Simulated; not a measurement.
# CaGa4: a trial structure relaxed, part 3 of 3

The task: take a trial cell of CaGa4 to zero force and stress.

DFT PBE, scalar-relativistic, plane waves, PAW. The steps go on from the part before.

## (4) Full relaxation

The end of the coarse run is made exact in the group found at a tolerance of 0.06 Å and reduced to its primitive cell.

input.yaml reads:

```yaml
crystal:
  lattice:
    - [-3.3045650958, 3.3045650958, 3.3045650958]
    - [3.3045650958, -3.3045650958, 3.3045650958]
    - [3.3045650958, 3.3045650958, -3.3045650958]
  atoms:
    - { symbol: Ca, position: [0.0, 0.0, 0.0] }
    - { symbol: Ga, position: [0.0, 0.0, 0.5] }
    - { symbol: Ga, position: [0.0, 0.5, 0.0] }
    - { symbol: Ga, position: [0.5, 0.0, 0.0] }
    - { symbol: Ga, position: [0.5, 0.5, 0.5] }
basis:
  ecutwfc: 420
kpoints:
  mp_grid: { grid: [8, 8, 8] }
hamiltonian:
  xc: pbe
scf:
  occupations: { method: gaussian, width: 0.1 }
output:
  forces: true
  stress: true
  eigenvalues: true
relax:
  adjacent_minimum: "off"
  f_tol: 0.01
  max_steps: 80
  cell: { stress_tol: 0.05 }
```

Launch:

```bash
$ dft run input.yaml --threads 1 --pin off --max-ram 2560MiB --backend cpu --events-out ev --progress --plain --runs-dir out
```

Standard output:

```text
Warning: RAYON_NUM_THREADS=1 ignored (pool sized by the plan → 1); use --threads N
Engine: dft, aarch64-unknown-linux-gnu
Pseudopotentials: kind: paw
Pseudopotential: Ca, paw, valence charge 10, recommended cutoff 420 eV (normal), Ca.paw
Pseudopotential: Ga, paw, valence charge 13, recommended cutoff 420 eV (normal), Ga.paw
Functional definition: PBE
  parameter kappa = 0.804
  parameter beta = 0.06672455060314922
  exchange = pbe_x(kappa = kappa, mu = beta*pi^2/3)
  correlation = pbe_c(beta = beta)
Crystal: 5 atoms, lattice volume = 144.345 Å³
Basis set: ecut = 420 eV, 2779 PW (Γ), exchange–correlation on 80×80×80 points (8 copies of the dense FFT grid, shifted against one another)
Bands: 38, of which v1, the nominal top of the filled ones, is band 31 counted from 1 (30 counted from 0)
Symmetry: 48 space group operations
Space group: Im-3m (ITA 229), of the structure as read, at distance tolerance 5.2e-5 Å
k-points: 29 of 512
Non-local potential: Ca, projectors of the file, l = 0: 3, l = 1: 2, l = 2: 2
Non-local potential: Ga, projectors of the file, l = 0: 2, l = 1: 2, l = 2: 3, l = 3: 1
PAW form: soft (Blöchl's): semilocal exchange-correlation on the pseudo side does not see the compensation charge
PAW one-centre angular grid: Ca, 110 points (default); XC on 64 Gauss nodes
PAW one-centre angular grid: Ga, 590 points (default); XC on 64 Gauss nodes
Initial density: superposition of atomic densities (neutral atoms: chi_scale 0, normalization atom), corrected by the library's trained network
Initial wavefunctions: pseudopotential atomic-orbital guess
Functional: x = pbe(κ = 0.804, μ = 0.2195149727645171), c = pbe(β = 0.06672455060314922)
SCF iter   1: F=—  HF=-16946.836020 eV  |F-HF|=—  |Δ(HF+E_count)|=         —  Δρ=1.32e-3  dr2=2.40e-3  ethr=1.77e-3  ⟨swp⟩=8.3  Hψ=4729  notcnv=0
preconditioner: auto → LDOS  [metal: Δε(μ)=0.026 eV  Ē_g=14.914 eV  σ=0.100 eV  W_gap=0.14  n_scr=42 (ndim 8)  ℏωp=23.9 eV  f_vac=0.022  D(μ)=5.42/eV (n_scr^D=42)  β→1.0]
SCF iter   2: F=—  HF=-16946.837263 eV  |F-HF|=—  |Δ(HF+E_count)|=   1.24e-3  Δρ=9.85e-4  dr2=9.20e-4  ethr=3.86e-6  ⟨swp⟩=2.0  Hψ=2247  notcnv=0
SCF iter   3: F=—  HF=-16946.836986 eV  |F-HF|=—  |Δ(HF+E_count)|=   2.78e-4  Δρ=3.63e-4  dr2=3.41e-4  ethr=1.48e-6  ⟨swp⟩=2.0  Hψ=1854  notcnv=0
SCF iter   4: F=—  HF=-16946.836846 eV  |F-HF|=—  |Δ(HF+E_count)|=   1.40e-4  Δρ=1.71e-4  dr2=9.89e-5  ethr=5.50e-7  ⟨swp⟩=2.0  Hψ=1839  notcnv=0
SCF iter   5: F=—  HF=-16946.836823 eV  |F-HF|=—  |Δ(HF+E_count)|=   2.28e-5  Δρ=7.05e-5  dr2=1.38e-5  ethr=1.59e-7  ⟨swp⟩=2.0  Hψ=1944  notcnv=0
SCF iter   6: F=—  HF=-16946.836821 eV  |F-HF|=—  |Δ(HF+E_count)|=   2.22e-6  Δρ=1.74e-5  dr2=9.12e-7  ethr=2.23e-8  ⟨swp⟩=3.0  Hψ=2067  notcnv=0
SCF iter   7: F=-16946.836821 eV  HF=-16946.836821 eV  |F-HF|=6.32e-9  |Δ(HF+E_count)|=   1.94e-7  Δρ=3.20e-6  dr2=2.03e-8  ethr=1.61e-10  ⟨swp⟩=6.6  Hψ=5052  notcnv=0
SCF 1 converged in 7 iterations: F = -16946.836821 eV  dr2 = 2.03e-8
relax step   1: F+E_penalty+E_count = -16946.83682072 eV  Δ(F+E_penalty+E_count) = +0.000e0 eV  max|allowed force component| = 1.010e-29 eV/Å  Δτ_max = 0.0000 Å  P = +0.584 GPa  Ω = 144.345 Å³  (7 SCF iters, dr2 threshold 1.00e-7 eV, accepted)
Crystal: 5 atoms, lattice volume = 146.742 Å³
Basis set: ecut = 420 eV, 2899 PW (Γ), exchange–correlation on 80×80×80 points (8 copies of the dense FFT grid, shifted against one another)
Initial density: handed on by an earlier stage of this run
Initial wavefunctions: those handed on with the density
iter 1 solved again at ethr=4.86e-6 eV; its pass at ethr=3.10e-3 eV (dr2=3.01e-3 eV) is discarded
SCF iter   1: F=—  HF=-16946.843249 eV  |F-HF|=—  |Δ(HF+E_count)|=         —  Δρ=7.76e-4  dr2=3.32e-3  ethr=4.86e-6  ⟨swp⟩=2.0  Hψ=5016  notcnv=0
preconditioner: auto → LDOS  [metal: Δε(μ)=0.028 eV  Ē_g=14.950 eV  σ=0.100 eV  W_gap=0.16  n_scr=42 (ndim 8)  ℏωp=23.7 eV  f_vac=0.028  D(μ)=5.35/eV (n_scr^D=42)  β→1.0]
SCF iter   2: F=—  HF=-16946.842368 eV  |F-HF|=—  |Δ(HF+E_count)|=   8.82e-4  Δρ=4.93e-4  dr2=5.41e-4  ethr=4.86e-6  ⟨swp⟩=3.0  Hψ=1973  notcnv=0
SCF iter   3: F=—  HF=-16946.842517 eV  |F-HF|=—  |Δ(HF+E_count)|=   1.49e-4  Δρ=5.38e-4  dr2=3.83e-4  ethr=8.72e-7  ⟨swp⟩=2.0  Hψ=1893  notcnv=0
SCF iter   4: F=—  HF=-16946.842232 eV  |F-HF|=—  |Δ(HF+E_count)|=   2.85e-4  Δρ=1.33e-4  dr2=3.85e-5  ethr=6.18e-7  ⟨swp⟩=2.0  Hψ=1891  notcnv=0
SCF iter   5: F=—  HF=-16946.842232 eV  |F-HF|=—  |Δ(HF+E_count)|=   7.71e-7  Δρ=2.72e-5  dr2=1.38e-6  ethr=6.21e-8  ⟨swp⟩=2.0  Hψ=1982  notcnv=0
SCF iter   6: F=-16946.842232 eV  HF=-16946.842232 eV  |F-HF|=9.27e-9  |Δ(HF+E_count)|=   6.51e-7  Δρ=4.35e-6  dr2=4.53e-8  ethr=8.06e-10  ⟨swp⟩=6.4  Hψ=4144  notcnv=0
SCF 2 converged in 6 iterations: F = -16946.842232 eV  dr2 = 4.53e-8
relax step   2: F+E_penalty+E_count = -16946.84223235 eV  Δ(F+E_penalty+E_count) = -5.412e-3 eV  max|allowed force component| = 8.057e-29 eV/Å  Δτ_max = 0.0000 Å  P = +0.188 GPa  Ω = 146.742 Å³  energy of the carried Pulay correction = -3.135e-4 eV  (6 SCF iters, dr2 threshold 5.00e-7 eV, accepted)
Crystal: 5 atoms, lattice volume = 147.906 Å³
iter 1 solved again at ethr=1.22e-6 eV; its pass at ethr=3.10e-3 eV (dr2=7.59e-4 eV) is discarded
SCF iter   1: F=—  HF=-16946.843018 eV  |F-HF|=—  |Δ(HF+E_count)|=         —  Δρ=3.69e-4  dr2=7.59e-4  ethr=1.22e-6  ⟨swp⟩=2.0  Hψ=5040  notcnv=0
preconditioner: auto → LDOS  [metal: Δε(μ)=0.028 eV  Ē_g=14.931 eV  σ=0.100 eV  W_gap=0.16  n_scr=42 (ndim 8)  ℏωp=23.7 eV  f_vac=0.029  D(μ)=5.39/eV (n_scr^D=42)  β→1.0]
SCF iter   2: F=—  HF=-16946.842816 eV  |F-HF|=—  |Δ(HF+E_count)|=   2.01e-4  Δρ=2.35e-4  dr2=1.23e-4  ethr=1.22e-6  ⟨swp⟩=3.0  Hψ=1973  notcnv=0
SCF iter   3: F=—  HF=-16946.842847 eV  |F-HF|=—  |Δ(HF+E_count)|=   3.08e-5  Δρ=2.55e-4  dr2=8.75e-5  ethr=1.99e-7  ⟨swp⟩=2.0  Hψ=1890  notcnv=0
SCF iter   4: F=—  HF=-16946.842790 eV  |F-HF|=—  |Δ(HF+E_count)|=   5.74e-5  Δρ=6.38e-5  dr2=9.03e-6  ethr=1.41e-7  ⟨swp⟩=2.0  Hψ=1889  notcnv=0
SCF iter   5: F=—  HF=-16946.842785 eV  |F-HF|=—  |Δ(HF+E_count)|=   4.76e-6  Δρ=1.28e-5  dr2=3.09e-7  ethr=1.46e-8  ⟨swp⟩=2.0  Hψ=1984  notcnv=0
SCF iter   6: F=-16946.842785 eV  HF=-16946.842785 eV  |F-HF|=2.34e-9  |Δ(HF+E_count)|=   1.53e-7  Δρ=2.08e-6  dr2=1.06e-8  ethr=1.42e-10  ⟨swp⟩=5.9  Hψ=4280  notcnv=0
SCF 3 converged in 6 iterations: F = -16946.842785 eV  dr2 = 1.06e-8
relax step   3: F+E_penalty+E_count = -16946.84278534 eV  Δ(F+E_penalty+E_count) = -5.530e-4 eV  max|allowed force component| = 1.073e-29 eV/Å  Δτ_max = 0.0000 Å  P = +0.007 GPa  Ω = 147.906 Å³  energy of the carried Pulay correction = -4.638e-4 eV  (6 SCF iters, dr2 threshold 8.80e-8 eV, accepted)
Initial wavefunctions: pseudopotential atomic-orbital guess (no wavefunctions were taken with the density)
iter 1 solved again at ethr=6.99e-7 eV; its pass at ethr=3.10e-3 eV (dr2=4.34e-4 eV) is discarded
SCF iter   1: F=—  HF=-16946.836703 eV  |F-HF|=—  |Δ(HF+E_count)|=         —  Δρ=4.48e-4  dr2=1.06e-5  ethr=6.99e-7  ⟨swp⟩=2.8  Hψ=7063  notcnv=0
preconditioner: auto → LDOS  [metal: Δε(μ)=0.028 eV  Ē_g=14.924 eV  σ=0.100 eV  W_gap=0.16  n_scr=42 (ndim 8)  ℏωp=23.7 eV  f_vac=0.027  D(μ)=5.42/eV (n_scr^D=42)  β→1.0]
SCF iter   2: F=—  HF=-16946.843213 eV  |F-HF|=—  |Δ(HF+E_count)|=   6.51e-3  Δρ=2.60e-5  dr2=1.72e-6  ethr=1.71e-8  ⟨swp⟩=3.2  Hψ=2052  notcnv=0
SCF iter   3: F=—  HF=-16946.843207 eV  |F-HF|=—  |Δ(HF+E_count)|=   6.36e-6  Δρ=1.63e-5  dr2=5.38e-7  ethr=2.77e-9  ⟨swp⟩=2.0  Hψ=1891  notcnv=0
SCF iter   4: F=—  HF=-16946.843207 eV  |F-HF|=—  |Δ(HF+E_count)|=   4.15e-7  Δρ=1.21e-5  dr2=2.06e-7  ethr=8.68e-10  ⟨swp⟩=2.0  Hψ=1886  notcnv=0
SCF iter   5: F=—  HF=-16946.843208 eV  |F-HF|=—  |Δ(HF+E_count)|=   1.71e-6  Δρ=2.52e-6  dr2=1.68e-8  ethr=3.32e-10  ⟨swp⟩=2.0  Hψ=1876  notcnv=0
SCF iter   6: F=—  HF=-16946.843208 eV  |F-HF|=—  |Δ(HF+E_count)|=   6.79e-8  Δρ=3.89e-7  dr2=4.25e-10  ethr=2.70e-11  ⟨swp⟩=2.0  Hψ=1313  notcnv=0
SCF iter   7: F=-16946.843208 eV  HF=-16946.843208 eV  |F-HF|=1.82e-11  |Δ(HF+E_count)|=  8.84e-10  Δρ=1.03e-7  dr2=3.48e-11  ethr=1.00e-12  ⟨swp⟩=3.0  Hψ=4415  notcnv=0
SCF 4 converged in 7 iterations: F = -16946.843208 eV  dr2 = 3.48e-11
relax step   4: F+E_penalty+E_count = -16946.84320840 eV  Δ(F+E_penalty+E_count) = -4.231e-4 eV  max|allowed force component| = 9.256e-30 eV/Å  Δτ_max = 0.0000 Å  P = +0.006 GPa  Ω = 147.906 Å³  stress off target by 6.20e-3 GPa  SCF on the basis re-selected at this cell (its energy is not comparable with the rows above)  (7 SCF iters)
basis re-selected at this cell: Δ(F+E_penalty+E_count) = -4.231e-4 eV, ΔP = -0.001 GPa vs the last step (what re-selecting the basis moved, of the pressure what is left beyond the Pulay correction that the steps carried, after the strain that the cell walked since its last selection, with what the two solves' SCF thresholds leave and, on support functions, any second-order correction that the steps lacked; it is no measure of the basis error at this ecutwfc). This SCF's stress stands 6.20e-3 GPa from its target on what of the cell is left free (relax.cell.stress_tol is 5.00e-2 GPa) and its largest allowed force component is 9.26e-30 eV/Å (relax.f_tol is 1.00e-2 eV/Å): within both
SCF converged after 7 iterations
Free energy (F): -16946.843208 eV
Harris-Foulkes:  -16946.843208 eV  (|F-HF|=1.82e-11)
Internal energy: -16946.816108 eV  (E = F + TS)
E sigma→0 (E₀):  -16946.829658 eV
Entropy (-TS):   -0.027100 eV (-5.420 meV/atom)
Fermi energy:    5.097214 eV
--- Per-component energies (eV) ---
  E_band       = -528.997765
  E_kinetic    = 733.028492
  E_local      = -9531.779134  (includes V_loc(G=0)·N_el)
  E_nonlocal   = 1748.313468
  E_hartree    = 4298.898957
  E_xc         = -411.150706
  E_vxc        = -398.272330  (∫ρ·V_xc dr)
  E_paw        = -8795.214048  (= ΣΔE_a)
  E_vpaw       = -1678.085725  (= ΣTr[D̂ρ^β])
  E_aug_tail   = -0.000436  (compensation charges beyond the density's cutoff)
  E_ewald      = -4988.912702
  E_smearing   = -0.027100  (= −TS)
  E_closure    = -0.000000  (closes the sum)
  Σ components = -16946.843208   (vs F -16946.843208, Δ=0.00e0)
--- Forces (eV/Å), atoms counted from 1 ---
  atom   1  Ca    -0.00000000    -0.00000000     0.00000000
  atom   2  Ga     0.00000000    -0.00000000    -0.00000000
  atom   3  Ga     0.00000000    -0.00000000     0.00000000
  atom   4  Ga     0.00000000    -0.00000000     0.00000000
  atom   5  Ga     0.00000000     0.00000000     0.00000000
  max |Σ_I F_I| component: 2.39e-29 eV/Å
--- Stress (GPa, compression-positive) ---
        0.006202       0.000000      -0.000000
        0.000000       0.006202       0.000000
       -0.000000      -0.000000       0.006202
  P = ⅓ Tr σ = 0.0062 GPa (0.062 kbar)
--- Band table (eV; the first three rows and the last of 29) ---
  k-point 0: bands = ["-35.2383", "-16.3670", "-16.3670", "-16.3670", "-9.6969", "-9.6969", "-9.6799", "-9.6587", "-9.6587", "-9.6526", "-9.6526", "-9.6526", "-9.6339", "-9.6339", "-9.6339", "-9.6135", "-9.6135", "-9.6135", "-9.5925", "-9.5925", "-9.5925", "-9.5516", "-9.5516", "-9.5516", "-2.7041", "1.0250", "1.0250", "1.0250", "4.5981", "4.5981", "4.5981", "4.9782", "4.9782", "4.9782", "7.4693", "7.4693", "9.6299", "10.2511"]
  k-point 1: bands = ["-35.2383", "-16.3691", "-16.3680", "-16.3671", "-9.6948", "-9.6916", "-9.6764", "-9.6568", "-9.6560", "-9.6533", "-9.6497", "-9.6492", "-9.6343", "-9.6335", "-9.6319", "-9.6151", "-9.6133", "-9.6132", "-9.5946", "-9.5934", "-9.5933", "-9.5574", "-9.5544", "-9.5544", "-2.6045", "0.8094", "0.9382", "0.9935", "4.4780", "4.5960", "4.7478", "4.9413", "4.9852", "5.2613", "7.5615", "7.7742", "9.4656", "9.6213"]
  k-point 2: bands = ["-35.2382", "-16.3740", "-16.3706", "-16.3673", "-9.6888", "-9.6763", "-9.6683", "-9.6561", "-9.6515", "-9.6482", "-9.6424", "-9.6401", "-9.6348", "-9.6321", "-9.6270", "-9.6196", "-9.6124", "-9.6122", "-9.6008", "-9.5958", "-9.5957", "-9.5736", "-9.5621", "-9.5619", "-2.3106", "0.2500", "0.7545", "0.9234", "4.1920", "4.5041", "5.0344", "5.1435", "5.1655", "6.0287", "7.4769", "7.9548", "9.0307", "9.1322"]
  k-point 28: bands = ["-35.2379", "-16.3813", "-16.3813", "-16.3813", "-9.6894", "-9.6894", "-9.6894", "-9.6484", "-9.6484", "-9.6484", "-9.6216", "-9.6216", "-9.6216", "-9.6170", "-9.6170", "-9.6170", "-9.6071", "-9.6071", "-9.6071", "-9.6066", "-9.5864", "-9.5864", "-9.5496", "-9.5496", "-0.5348", "-0.5348", "-0.5348", "2.3628", "2.8295", "2.8295", "3.4095", "5.1477", "5.1477", "5.1477", "9.7087", "9.7087", "9.7087", "9.8938"]
--- Relaxed structure (3 steps of the walk, 3 accepted, 1 SCFs on fresh bases) ---
  F+E_penalty+E_count = -16946.84320840 eV   max|allowed force component| = 9.256e-30 eV/Å   (the final SCF, on the basis selected at the relaxed cell)
  cell:  # Å, volume = 147.9057 Å³
    - [-3.3315141513585202, 3.3315141513585202, 3.3315141513585202]
    - [3.3315141513585202, -3.3315141513585202, 3.3315141513585202]
    - [3.3315141513585202, 3.3315141513585202, -3.3315141513585202]
  atoms:
    - { symbol: Ca, position: [-1.001702794827429e-36, 4.006811178586182e-36, 1.0017027942682138e-36] }
    - { symbol: Ga, position: [0.0, 0.0, 0.5] }
    - { symbol: Ga, position: [0.0, 0.5, 0.0] }
    - { symbol: Ga, position: [0.5, 0.0, 0.0] }
    - { symbol: Ga, position: [0.5, 0.5, 0.5] }
```

It took 43 s on 1 thread of Arm Neoverse V1, shared host; peak memory 0.45 GiB.

The steps of the relaxation:

```
step  E - E(step 1) (eV/cell)  largest force component (eV/Å)  pressure (GPa)  volume (Å³)
   1                   0.0000                          0.0000            0.58       144.35
   2                  -0.0054                          0.0000            0.19       146.74
   3                  -0.0060                          0.0000            0.01       147.91
   4                  -0.0064                          0.0000            0.01       147.91
```

Step 1 is the start. Step 4 repeats the geometry before it on a plane-wave basis chosen anew for that cell, so its energy need not be comparable with the rows above.

Lengths and angles in the start's conventional setting:

|  | before | after | change |
| --- | --- | --- | --- |
| a (Å) | 6.609 | 6.663 | +0.8 % |
| b (Å) | 6.609 | 6.663 | +0.8 % |
| c (Å) | 6.609 | 6.663 | +0.8 % |
| volume (Å³/atom) | 28.87 | 29.58 | +2.5 % |
| shortest distance (Å) | 2.862 | 2.885 | +0.8 % |
| space group (0.01 Å) | Im-3m | Im-3m | same |

The run keeps the 48 symmetry operations of the start, so it could not have lowered the symmetry.

## (5) Summary of results

The summary covers parts 1 to 3. Changes of volume or cell count from the first structure of part 1.

| quantity | value |
| --- | --- |
| symmetry at the end (tolerance 0.05 Å) | space group Im-3m (No. 229) |
| conventional cell | a = 6.663 Å, b = 6.663 Å, c = 6.663 Å, α = 90.00°, β = 90.00°, γ = 90.00° |
| volume | 29.58 Å³/atom |
| energy over the elements | +0.42 eV/atom |
| gap on the mesh | none (metal) |

In words: The space group Im-3m (No. 229) is kept, and the volume per atom grows by 47.3 % from the first guess. With a positive formation energy it can't be a ground state. No finished test with a distortion of lower symmetry is shown, so the end may be a saddle point.
